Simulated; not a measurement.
# C₃H₉BrGe: a spread of methods and bases

Aim: run C₃H₉BrGe under a spread of inputs, and see what each costs and gives.

The runs use an electronic-structure code, Gaussian basis; the settings change from run to run.

## Step 1: The molecule

An earlier PBE0-D4 in a triple-zeta def2 set relaxation fixed the geometry.

SMILES `[CH3][Ge]([CH3])([CH3])[Br]`, 14 atoms, charge 0, spin multiplicity 1.

Atoms are counted from 1 here; the program's logs count them from 0.

Bond lengths: C1–Ge2 1.946 Å, C1–H6 1.090 Å, C1–H7 1.093 Å, C1–H8 1.090 Å, Ge2–C3 1.946 Å, Ge2–C4 1.946 Å, Ge2–Br5 2.339 Å, C3–H9 1.090 Å, C3–H10 1.090 Å, C3–H11 1.093 Å, C4–H12 1.093 Å, C4–H13 1.090 Å, C4–H14 1.090 Å. Angles: Ge2–C1–H6 110.2°, Ge2–C1–H7 109.9°, Ge2–C1–H8 110.2°, H6–C1–H7 108.9°, H6–C1–H8 108.8°, H7–C1–H8 108.9°, C1–Ge2–C3 112.5°, C1–Ge2–C4 112.5°, C1–Ge2–Br5 106.2°, C3–Ge2–C4 112.5°, C3–Ge2–Br5 106.2°, C4–Ge2–Br5 106.2°, Ge2–C3–H9 110.2°, Ge2–C3–H10 110.2°, Ge2–C3–H11 109.9°, H9–C3–H10 108.8°, H9–C3–H11 108.9°, H10–C3–H11 108.9° and more.

Coordinates:

```
C    -1.7628    0.6452   -0.0072
Ge    0.1372    0.2710   -0.1991
C     1.0822    0.3181    1.5013
C     0.4780   -1.3646   -1.1968
Br    1.0193    2.0152   -1.4845
H    -1.9085    1.6038    0.4913
H    -2.2382   -0.1385    0.5872
H    -2.2392    0.6830   -0.9872
H     0.9249    1.2788    1.9922
H     2.1513    0.1764    1.3413
H     0.7137   -0.4770    2.1538
H     0.0897   -2.2243   -0.6456
H     1.5497   -1.4966   -1.3474
H    -0.0105   -1.3197   -2.1705
```

## Step 2: wB97X/def2-SVP

This run has atoms shaken by 0.08 Å, a point charge of 2.00 e beside it.

in.yaml

```yaml
crystal:
  periodic: [false, false, false]
  atoms:
    - {symbol: C, position_ang: [-1.702937, 0.726988, 0.086166]}
    - {symbol: Ge, position_ang: [0.074024, 0.246153, -0.156714]}
    - {symbol: C, position_ang: [0.934538, 0.261617, 1.400778]}
    - {symbol: C, position_ang: [0.458418, -1.350621, -1.337108]}
    - {symbol: Br, position_ang: [0.980970, 2.039496, -1.621489]}
    - {symbol: H, position_ang: [-1.912107, 1.597644, 0.589593]}
    - {symbol: H, position_ang: [-2.217942, -0.168498, 0.568937]}
    - {symbol: H, position_ang: [-2.307104, 0.759073, -0.951961]}
    - {symbol: H, position_ang: [0.917297, 1.199877, 1.979086]}
    - {symbol: H, position_ang: [2.101370, 0.172768, 1.306910]}
    - {symbol: H, position_ang: [0.548432, -0.426865, 2.036022]}
    - {symbol: H, position_ang: [0.040625, -2.229979, -0.672322]}
    - {symbol: H, position_ang: [1.503044, -1.533039, -1.403546]}
    - {symbol: H, position_ang: [0.074397, -1.400223, -2.237536]}
basis:
  gaussian: {orbitals: def2-SVP, point_charges: [{charge: 2.00, position_ang: [6.167, 0.284, -0.559]}]}
hamiltonian: {xc: {name: wB97X}}
```

On the command line:

```console
$ dft run in.yaml --threads 2 --pin off --events-out ev --progress --plain --max-ram 32768MiB --backend cpu
```

What it wrote:

```text
Functional definition: wB97X
  name "wB97X"
  cite "Chai & Head-Gordon, J. Chem. Phys. 128, 084106 (2008) doi:10.1063/1.2834918"
  cite "Becke, J. Chem. Phys. 107, 8554 (1997) doi:10.1063/1.475007"
  parameter omega = 0.3/bohr
  parameter cx = 0.157706
  parameter cx1 = 0.726479
  parameter cx2 = 1.04760
  parameter cx3 = -5.70635
  parameter cx4 = 13.2794
  parameter css1 = -4.33879
  parameter css2 = 18.2308
  parameter css3 = -31.7430
  parameter css4 = 17.2901
  parameter cos1 = 2.37031
  parameter cos2 = -11.3995
  parameter cos3 = 6.58405
  parameter cos4 = -3.78132
  # The coefficients of nought are those of the uniform gas.
  exchange = spin_sum(e_x_unif_sr(omega)*poly(b97_u_x, 1 - cx, cx1, cx2, cx3, cx4)) + cx*exact_x_sr(omega)
      + exact_x_lr(omega)
  correlation = spin_sum(e_c_pw_same_spin*poly(b97_u_same, 1, css1, css2, css3, css4))
      + integral(e_c_pw_opposite_spin*poly(b97_u_opposite, 1, cos1, cos2, cos3, cos4))
1523 factors; integrals over basis functions are off by at most 1.4e-3 eV
399 factors; integrals over basis functions are off by at most 7.2e-6 eV
mean field evaluation 1: about -129801.4442 eV, gradient 4.7e1 eV
mean field evaluation 2: about -129804.2008 eV, gradient 3.5e1 eV
mean field evaluation 4: about -129806.4708 eV, gradient 1.1e0 eV
mean field evaluation 8: about -129806.5484 eV, gradient 5.1e-2 eV
mean field evaluation 16: about -129806.5484 eV, gradient 4.5e-5 eV
mean field -129806.54838778 eV, -4770.3026672124 hartree, gradient 4.5e-5 eV, S^2 0.000000; 0 other end points of the search recorded, 0 dependent functions left out
reference -129806.54835572 eV, -4770.3026660339 hartree; 47, 47 occupied and 104, 104 virtual orbitals, 1523 factors
Total energy: -129806.54835572 eV, -4770.3026660339 hartree
```

It took 7.5 s on 2 threads of AMD EPYC 7R13, shared host; peak memory 0.64 GiB.

## Step 3: CCSD(T)/def2-TZVPD

Options: relativity set to scalar, correlated electrons set to outside_noble_gas, 2 DIIS vectors.

in.yaml

```yaml
crystal:
  periodic: [false, false, false]
  atoms:
    - {symbol: C, position_ang: [-1.762756, 0.645234, -0.007202]}
    - {symbol: Ge, position_ang: [0.137205, 0.270975, -0.199142]}
    - {symbol: C, position_ang: [1.082166, 0.318062, 1.501322]}
    - {symbol: C, position_ang: [0.478006, -1.364646, -1.196813]}
    - {symbol: Br, position_ang: [1.019282, 2.015199, -1.484467]}
    - {symbol: H, position_ang: [-1.908536, 1.603844, 0.491315]}
    - {symbol: H, position_ang: [-2.238151, -0.138532, 0.587242]}
    - {symbol: H, position_ang: [-2.239167, 0.683028, -0.987157]}
    - {symbol: H, position_ang: [0.924856, 1.278803, 1.992173]}
    - {symbol: H, position_ang: [2.151283, 0.176402, 1.341253]}
    - {symbol: H, position_ang: [0.713747, -0.477046, 2.153798]}
    - {symbol: H, position_ang: [0.089737, -2.224349, -0.645623]}
    - {symbol: H, position_ang: [1.549737, -1.496609, -1.347414]}
    - {symbol: H, position_ang: [-0.010508, -1.319665, -2.170486]}
basis:
  gaussian: {orbitals: def2-TZVPD}
hamiltonian: {xc: {name: HF}, pseudopotentials: {relativity: scalar}}
correlation: {method: ccsd_t, electrons: outside_noble_gas, diis_vectors: 2}
```

On the command line:

```console
$ dft run in.yaml --threads 2 --pin off --events-out ev --progress --plain --max-ram 32768MiB --backend cuda --devices 0, --max-vram 18GiB
```

What it wrote (excerpt; [...] marks lines left out):

```text
Functional definition: HF
  name "HF"
  cite "Fock, Z. Phys. 61, 126 (1930) doi:10.1007/BF01340294"
  parent pbe
[...]
2069 factors; integrals over basis functions are off by at most 1.0e-3 eV
[...]
mean field -130851.68800177 eV, -4808.7108396052 hartree, gradient 1.2e-6 eV, S^2 0.000000; 0 other end points of the search recorded, 0 dependent functions left out
31 core orbitals not correlated: weight in the atoms' cores, before any rotation towards them, 0.999 or more for the frozen orbitals, at most 0.000 for the correlated occupied ones
reference -130851.68800177 eV, -4808.7108396052 hartree; 16, 16 occupied and 256, 256 virtual orbitals, 2069 factors
second order -21.71593923 eV of doubles, -0.00000000 eV of singles
cycle   1  -22.88189298 eV  change    -1.2e0 eV  update   9.3e-2
[...]
cycle  10  -23.48416017 eV  change    2.0e-5 eV  update   6.7e-6
perturbative correction -0.92517507 eV, -0.0339995569 hartree
Total energy: -130876.09733701 eV, -4809.6078661302 hartree
Relativity: scalar
```

Run time: 14 s. Hardware: 1 × H100 (card shared with other runs) with 2 threads of AMD EPYC 7R13, shared host; peak host memory 0.86 GiB.

T1 0.009.

## Step 4: BHLYP/cc-pVTZ

Options: charge +1, multiplicity 2.

in.yaml, as its differences from that of step 3:

```diff
@@ -18,4 +18,6 @@
 basis:
-  gaussian: {orbitals: def2-TZVPD}
-hamiltonian: {xc: {name: HF}, pseudopotentials: {relativity: scalar}}
-correlation: {method: ccsd_t, electrons: outside_noble_gas, diis_vectors: 2}
+  gaussian: {orbitals: cc-pVTZ}
+total_charge: 1
+magnetization: {spin_polarized: true, initial_magnetization: 1}
+hamiltonian: {xc: {name: BHLYP}}
+output: {forces: true}
```

Same command.

What it wrote (excerpt; [...] marks lines left out):

```text
Functional definition: BHLYP
  name "BHLYP"
  cite "Becke, J. Chem. Phys. 98, 1372 (1993) doi:10.1063/1.464304"
  cite "Becke, Phys. Rev. A 38, 3098 (1988) doi:10.1103/PhysRevA.38.3098"
  cite "Lee, Yang & Parr, Phys. Rev. B 37, 785 (1988) doi:10.1103/PhysRevB.37.785"
[...]
2017 factors; their error is unknown
[...]
mean field -129815.47801525 eV, -4770.6308249691 hartree, gradient 5.0e-10 eV, S^2 0.758800; 12 other end points of the search recorded, 0 dependent functions left out
[...]
reference -129815.47820850 eV, -4770.6308320707 hartree; 47, 46 occupied and 255, 256 virtual orbitals, 2017 factors
Total energy: -129815.47820850 eV, -4770.6308320707 hartree
Atom 0 at    -1.762756     0.645234    -0.007202 Å, force    -1.059225     0.613167    -0.466721 eV/Å
Atom 1 at     0.137205     0.270975    -0.199142 Å, force     0.012994    -1.085455     1.855347 eV/Å
[...]
Atom 4 at     1.019282     2.015199    -1.484467 Å, force     0.174844     0.492830    -0.502750 eV/Å
Atom 5 at    -1.908536     1.603844     0.491315 Å, force     0.142500    -0.281618    -0.104418 eV/Å
Atom 6 at    -2.238151    -0.138532     0.587242 Å, force     0.482405     0.060404    -0.149253 eV/Å
Atom 7 at    -2.239167     0.683028    -0.987157 Å, force     0.111437    -0.038204     0.291514 eV/Å
Atom 8 at     0.924856     1.278803     1.992173 Å, force     0.056927    -0.290434    -0.070192 eV/Å
Atom 9 at     2.151283     0.176402     1.341253 Å, force    -0.283116     0.015229     0.109850 eV/Å
Atom 10 at     0.713747    -0.477046     2.153798 Å, force     0.039320     0.215196    -0.290426 eV/Å
Atom 11 at     0.089737    -2.224349    -0.645623 Å, force    -0.004346     0.496638     0.108811 eV/Å
Atom 12 at     1.549737    -1.496609    -1.347414 Å, force    -0.289468     0.104347     0.125318 eV/Å
Atom 13 at    -0.010508    -1.319665    -2.170486 Å, force     0.121263    -0.045016     0.286626 eV/Å
Dipole moment:    -0.184490    -0.241247     0.060413 e Å
```

Wall time 40 s (1 × H100 (card shared with other runs) with 2 threads of AMD EPYC 7R13, shared host); peak host memory 1 GiB.

Largest force 2.150 eV/Å, ⟨S²⟩ 0.759.

## Step 5: B97M-V/pcseg-2

in.yaml, as its differences from that of step 4:

```diff
@@ -18,6 +18,3 @@
 basis:
-  gaussian: {orbitals: cc-pVTZ}
-total_charge: 1
-magnetization: {spin_polarized: true, initial_magnetization: 1}
-hamiltonian: {xc: {name: BHLYP}}
-output: {forces: true}
+  gaussian: {orbitals: pcseg-2}
+hamiltonian: {xc: {name: B97M-V}}
```

Same command.

What it wrote (excerpt; [...] marks lines left out):

```text
Functional definition: B97M-V
  name "B97M-V"
  cite "Mardirossian & Head-Gordon, J. Chem. Phys. 142, 074111 (2015) doi:10.1063/1.4907719"
  cite "Becke, J. Chem. Phys. 107, 8554 (1997) doi:10.1063/1.475007"
  cite "Vydrov & Van Voorhis, J. Chem. Phys. 133, 244103 (2010) doi:10.1063/1.3521275"
  # Of w^i u^j: cxij and so on, Table III.
[...]
  gx(w, u) = cx00 + cx01*u + cx02*u^2 + (cx10 + cx11*u)*w
  gss(w, u) = css00 + css02*u^2 + css10*w + (css32*w^3 + css42*w^4)*u^2
  gos(w, u) = cos00 + cos01*u + cos03*u^3 + cos10*w + cos32*w^3*u^2
[...]
      + integral(e_c_pw_mod_opposite_spin*gos(b97_w_opposite, b97_u_opposite)) + vv10(b, c)
1689 factors; their error is unknown
[...]
mean field -129804.25731196 eV, -4770.2184717290 hartree, gradient 3.0e-5 eV, S^2 0.000000; 0 other end points of the search recorded, 0 dependent functions left out
reference -129804.25739611 eV, -4770.2184748215 hartree; 47, 47 occupied and 255, 255 virtual orbitals, 1689 factors
Total energy: -129804.25739611 eV, -4770.2184748215 hartree
```

It took 7 s on 1 × H100 (card shared with other runs) with 2 threads of AMD EPYC 7R13, shared host; peak host memory 0.92 GiB.

## Step 6: LC-wPBE/def2-mTZVPP

Set apart from the defaults: charge +1, multiplicity 2, atoms shaken by 0.15 Å, density fitting with cc-pVTZ-jkfit.

in.yaml

```yaml
crystal:
  periodic: [false, false, false]
  atoms:
    - {symbol: C, position_ang: [-1.822807, 0.434714, 0.016108]}
    - {symbol: Ge, position_ang: [0.273311, 0.117933, -0.047037]}
    - {symbol: C, position_ang: [1.241984, 0.083691, 1.465121]}
    - {symbol: C, position_ang: [0.803861, -1.663835, -1.105514]}
    - {symbol: Br, position_ang: [0.921992, 2.185815, -1.626632]}
    - {symbol: H, position_ang: [-1.745641, 1.740714, 0.320037]}
    - {symbol: H, position_ang: [-1.826730, 0.127426, 0.471889]}
    - {symbol: H, position_ang: [-1.910776, 0.832560, -0.902834]}
    - {symbol: H, position_ang: [0.846684, 1.179757, 2.066891]}
    - {symbol: H, position_ang: [2.191334, 0.026437, 1.474057]}
    - {symbol: H, position_ang: [0.723416, -0.275722, 2.050884]}
    - {symbol: H, position_ang: [-0.034151, -2.362834, -0.700228]}
    - {symbol: H, position_ang: [1.549007, -1.697620, -1.389647]}
    - {symbol: H, position_ang: [-0.024711, -1.336547, -2.213977]}
basis:
  gaussian: {orbitals: def2-mTZVPP, fitting: {mean_field: cc-pVTZ-jkfit}}
total_charge: 1
magnetization: {spin_polarized: true, initial_magnetization: 1}
hamiltonian: {xc: {name: LC-wPBE}}
output: {forces: true}
```

On the command line:

```console
$ dft run in.yaml --threads 2 --pin off --events-out ev --progress --plain --max-ram 32768MiB --backend cpu
```

What it wrote (excerpt; [...] marks lines left out):

```text
Functional definition: LC-wPBE
  name "LC-wPBE"
  cite "Vydrov & Scuseria, J. Chem. Phys. 125, 234109 (2006) doi:10.1063/1.2409292"
  cite "Heyd & Scuseria, J. Chem. Phys. 120, 7274 (2004) doi:10.1063/1.1668634"
  cite "Ernzerhof & Perdew, J. Chem. Phys. 109, 3313 (1998) doi:10.1063/1.476928"
  cite "Perdew, Burke & Ernzerhof, Phys. Rev. Lett. 77, 3865 (1996) doi:10.1103/PhysRevLett.77.3865"
  parent pbe
[...]
921 factors; integrals over basis functions are off by at most 1.5e-1 eV
921 factors; integrals over basis functions are off by at most 1.7e-6 eV
[...]
mean field -129767.85617549 eV, -4768.8807546370 hartree, gradient 2.2e-6 eV, S^2 0.753785; 4 other end points of the search recorded, 0 dependent functions left out
[...]
reference -129767.85617549 eV, -4768.8807546373 hartree; 47, 46 occupied and 127, 128 virtual orbitals, 921 factors
[...]
Atom 4 at     0.921992     2.185815    -1.626632 Å, force     0.029437    -0.480850     0.311315 eV/Å
Atom 5 at    -1.745641     1.740714     0.320037 Å, force    -0.330982    -4.067637     0.331883 eV/Å
Atom 6 at    -1.826730     0.127426     0.471889 Å, force    -5.002575   -68.966551    99.795562 eV/Å
Atom 7 at    -1.910776     0.832560    -0.902834 Å, force    -2.263997    -1.244385    -3.439029 eV/Å
Atom 8 at     0.846684     1.179757     2.066891 Å, force     1.981935    -2.346059    -1.994744 eV/Å
Atom 9 at     2.191334     0.026437     1.474057 Å, force     6.879570    -0.837161     0.268198 eV/Å
Atom 10 at     0.723416    -0.275722     2.050884 Å, force    -8.711304    -8.586448    10.767357 eV/Å
Atom 11 at    -0.034151    -2.362834    -0.700228 Å, force     2.711315     0.485072    -0.355465 eV/Å
Atom 12 at     1.549007    -1.697620    -1.389647 Å, force    23.695037    -2.302469    -8.316249 eV/Å
Atom 13 at    -0.024711    -1.336547    -2.213977 Å, force     2.983159    -1.109772     3.064516 eV/Å
Dipole moment:    -0.113144     0.009306     0.201386 e Å
```

Wall time 28 s (2 threads of AMD EPYC 7R13, shared host); peak memory 0.83 GiB.

Largest force 122.056 eV/Å, ⟨S²⟩ 0.754.

## Step 7: PBEsol/def2-TZVPD

This run has D4 dispersion, high accuracy.

in.yaml

```yaml
crystal:
  periodic: [false, false, false]
  atoms:
    - {symbol: C, position_ang: [-1.762756, 0.645234, -0.007202]}
    - {symbol: Ge, position_ang: [0.137205, 0.270975, -0.199142]}
    - {symbol: C, position_ang: [1.082166, 0.318062, 1.501322]}
    - {symbol: C, position_ang: [0.478006, -1.364646, -1.196813]}
    - {symbol: Br, position_ang: [1.019282, 2.015199, -1.484467]}
    - {symbol: H, position_ang: [-1.908536, 1.603844, 0.491315]}
    - {symbol: H, position_ang: [-2.238151, -0.138532, 0.587242]}
    - {symbol: H, position_ang: [-2.239167, 0.683028, -0.987157]}
    - {symbol: H, position_ang: [0.924856, 1.278803, 1.992173]}
    - {symbol: H, position_ang: [2.151283, 0.176402, 1.341253]}
    - {symbol: H, position_ang: [0.713747, -0.477046, 2.153798]}
    - {symbol: H, position_ang: [0.089737, -2.224349, -0.645623]}
    - {symbol: H, position_ang: [1.549737, -1.496609, -1.347414]}
    - {symbol: H, position_ang: [-0.010508, -1.319665, -2.170486]}
basis:
  gaussian: {orbitals: def2-TZVPD}
hamiltonian: {xc: {name: PBEsol}, dispersion: d4}
accuracy: high
```

On the command line:

```console
$ dft run in.yaml --threads 2 --pin off --events-out ev --progress --plain --max-ram 32768MiB --backend cuda --devices 0, --max-vram 18GiB
```

What it wrote:

```text
Functional definition: PBEsol
  name "PBEsol"
  cite "Perdew et al., Phys. Rev. Lett. 100, 136406 (2008) doi:10.1103/PhysRevLett.100.136406"
  cite "Perdew, Burke & Ernzerhof, Phys. Rev. Lett. 77, 3865 (1996) doi:10.1103/PhysRevLett.77.3865"
  parent pbesol
  exchange = pbesol_x
  correlation = pbesol_c
4891 factors; integrals over basis functions are off by at most 7.5e-9 eV
mean field evaluation 1: about -129678.3501 eV, gradient 1.0e2 eV
mean field evaluation 2: about -129646.5998 eV, gradient 1.4e2 eV
mean field evaluation 4: about -129700.8670 eV, gradient 1.2e1 eV
mean field evaluation 8: about -129701.2041 eV, gradient 2.6e-1 eV
mean field evaluation 16: about -129701.2042 eV, gradient 1.1e-5 eV
mean field -129701.20420192 eV, -4766.4313397868 hartree, gradient 4.9e-8 eV, S^2 0.000000; 0 other end points of the search recorded, 0 dependent functions left out
reference -129701.20420847 eV, -4766.4313400276 hartree; 47, 47 occupied and 256, 256 virtual orbitals, 4891 factors
Total energy: -129701.32245416 eV, -4766.4356854765 hartree
```

It took 9 s on 1 × H100 (card shared with other runs) with 2 threads of AMD EPYC 7R13, shared host; peak host memory 1.3 GiB.

## Step 8: BHLYP/def2-SVP

This run has coordinates scaled by 1.25, density fitting with def2-universal-jkfit, high accuracy.

in.yaml

```yaml
crystal:
  periodic: [false, false, false]
  atoms:
    - {symbol: C, position_ang: [-2.203445, 0.806542, -0.009003]}
    - {symbol: Ge, position_ang: [0.171506, 0.338719, -0.248927]}
    - {symbol: C, position_ang: [1.352707, 0.397577, 1.876653]}
    - {symbol: C, position_ang: [0.597508, -1.705807, -1.496016]}
    - {symbol: Br, position_ang: [1.274103, 2.518999, -1.855583]}
    - {symbol: H, position_ang: [-2.385670, 2.004805, 0.614144]}
    - {symbol: H, position_ang: [-2.797689, -0.173165, 0.734053]}
    - {symbol: H, position_ang: [-2.798959, 0.853785, -1.233946]}
    - {symbol: H, position_ang: [1.156070, 1.598504, 2.490216]}
    - {symbol: H, position_ang: [2.689104, 0.220503, 1.676567]}
    - {symbol: H, position_ang: [0.892184, -0.596307, 2.692248]}
    - {symbol: H, position_ang: [0.112171, -2.780436, -0.807028]}
    - {symbol: H, position_ang: [1.937171, -1.870762, -1.684267]}
    - {symbol: H, position_ang: [-0.013134, -1.649581, -2.713108]}
basis:
  gaussian: {orbitals: def2-SVP, fitting: {mean_field: def2-universal-jkfit}}
hamiltonian: {xc: {name: BHLYP}}
accuracy: high
```

On the command line:

```console
$ dft run in.yaml --threads 2 --pin off --events-out ev --progress --plain --max-ram 32768MiB --backend cpu
```

What it wrote:

```text
Functional definition: BHLYP
  name "BHLYP"
  cite "Becke, J. Chem. Phys. 98, 1372 (1993) doi:10.1063/1.464304"
  cite "Becke, Phys. Rev. A 38, 3098 (1988) doi:10.1103/PhysRevA.38.3098"
  cite "Lee, Yang & Parr, Phys. Rev. B 37, 785 (1988) doi:10.1103/PhysRevB.37.785"
  parameter a = 0.5
  exchange = (1 - a)*b88_x + a*exact_x
  correlation = lyp_c
919 factors; integrals over basis functions are off by at most 4.0e-1 eV
mean field evaluation 1: about -129787.6278 eV, gradient 3.7e1 eV
mean field evaluation 2: about -129786.3424 eV, gradient 4.4e1 eV
mean field evaluation 4: about -129791.6987 eV, gradient 1.3e0 eV
mean field evaluation 8: about -129791.7054 eV, gradient 2.2e-2 eV
mean field evaluation 16: about -129791.7054 eV, gradient 5.9e-6 eV
mean field -129791.70538825 eV, -4769.7571970406 hartree, gradient 3.8e-8 eV, S^2 0.000000; 0 other end points of the search recorded, 0 dependent functions left out
reference -129791.70543058 eV, -4769.7571985960 hartree; 47, 47 occupied and 104, 104 virtual orbitals, 919 factors
Total energy: -129791.70543058 eV, -4769.7571985960 hartree
```

It took 5.5 s on 2 threads of AMD EPYC 7R13, shared host; peak memory 0.46 GiB.

(Continued in part 2 of 2.)
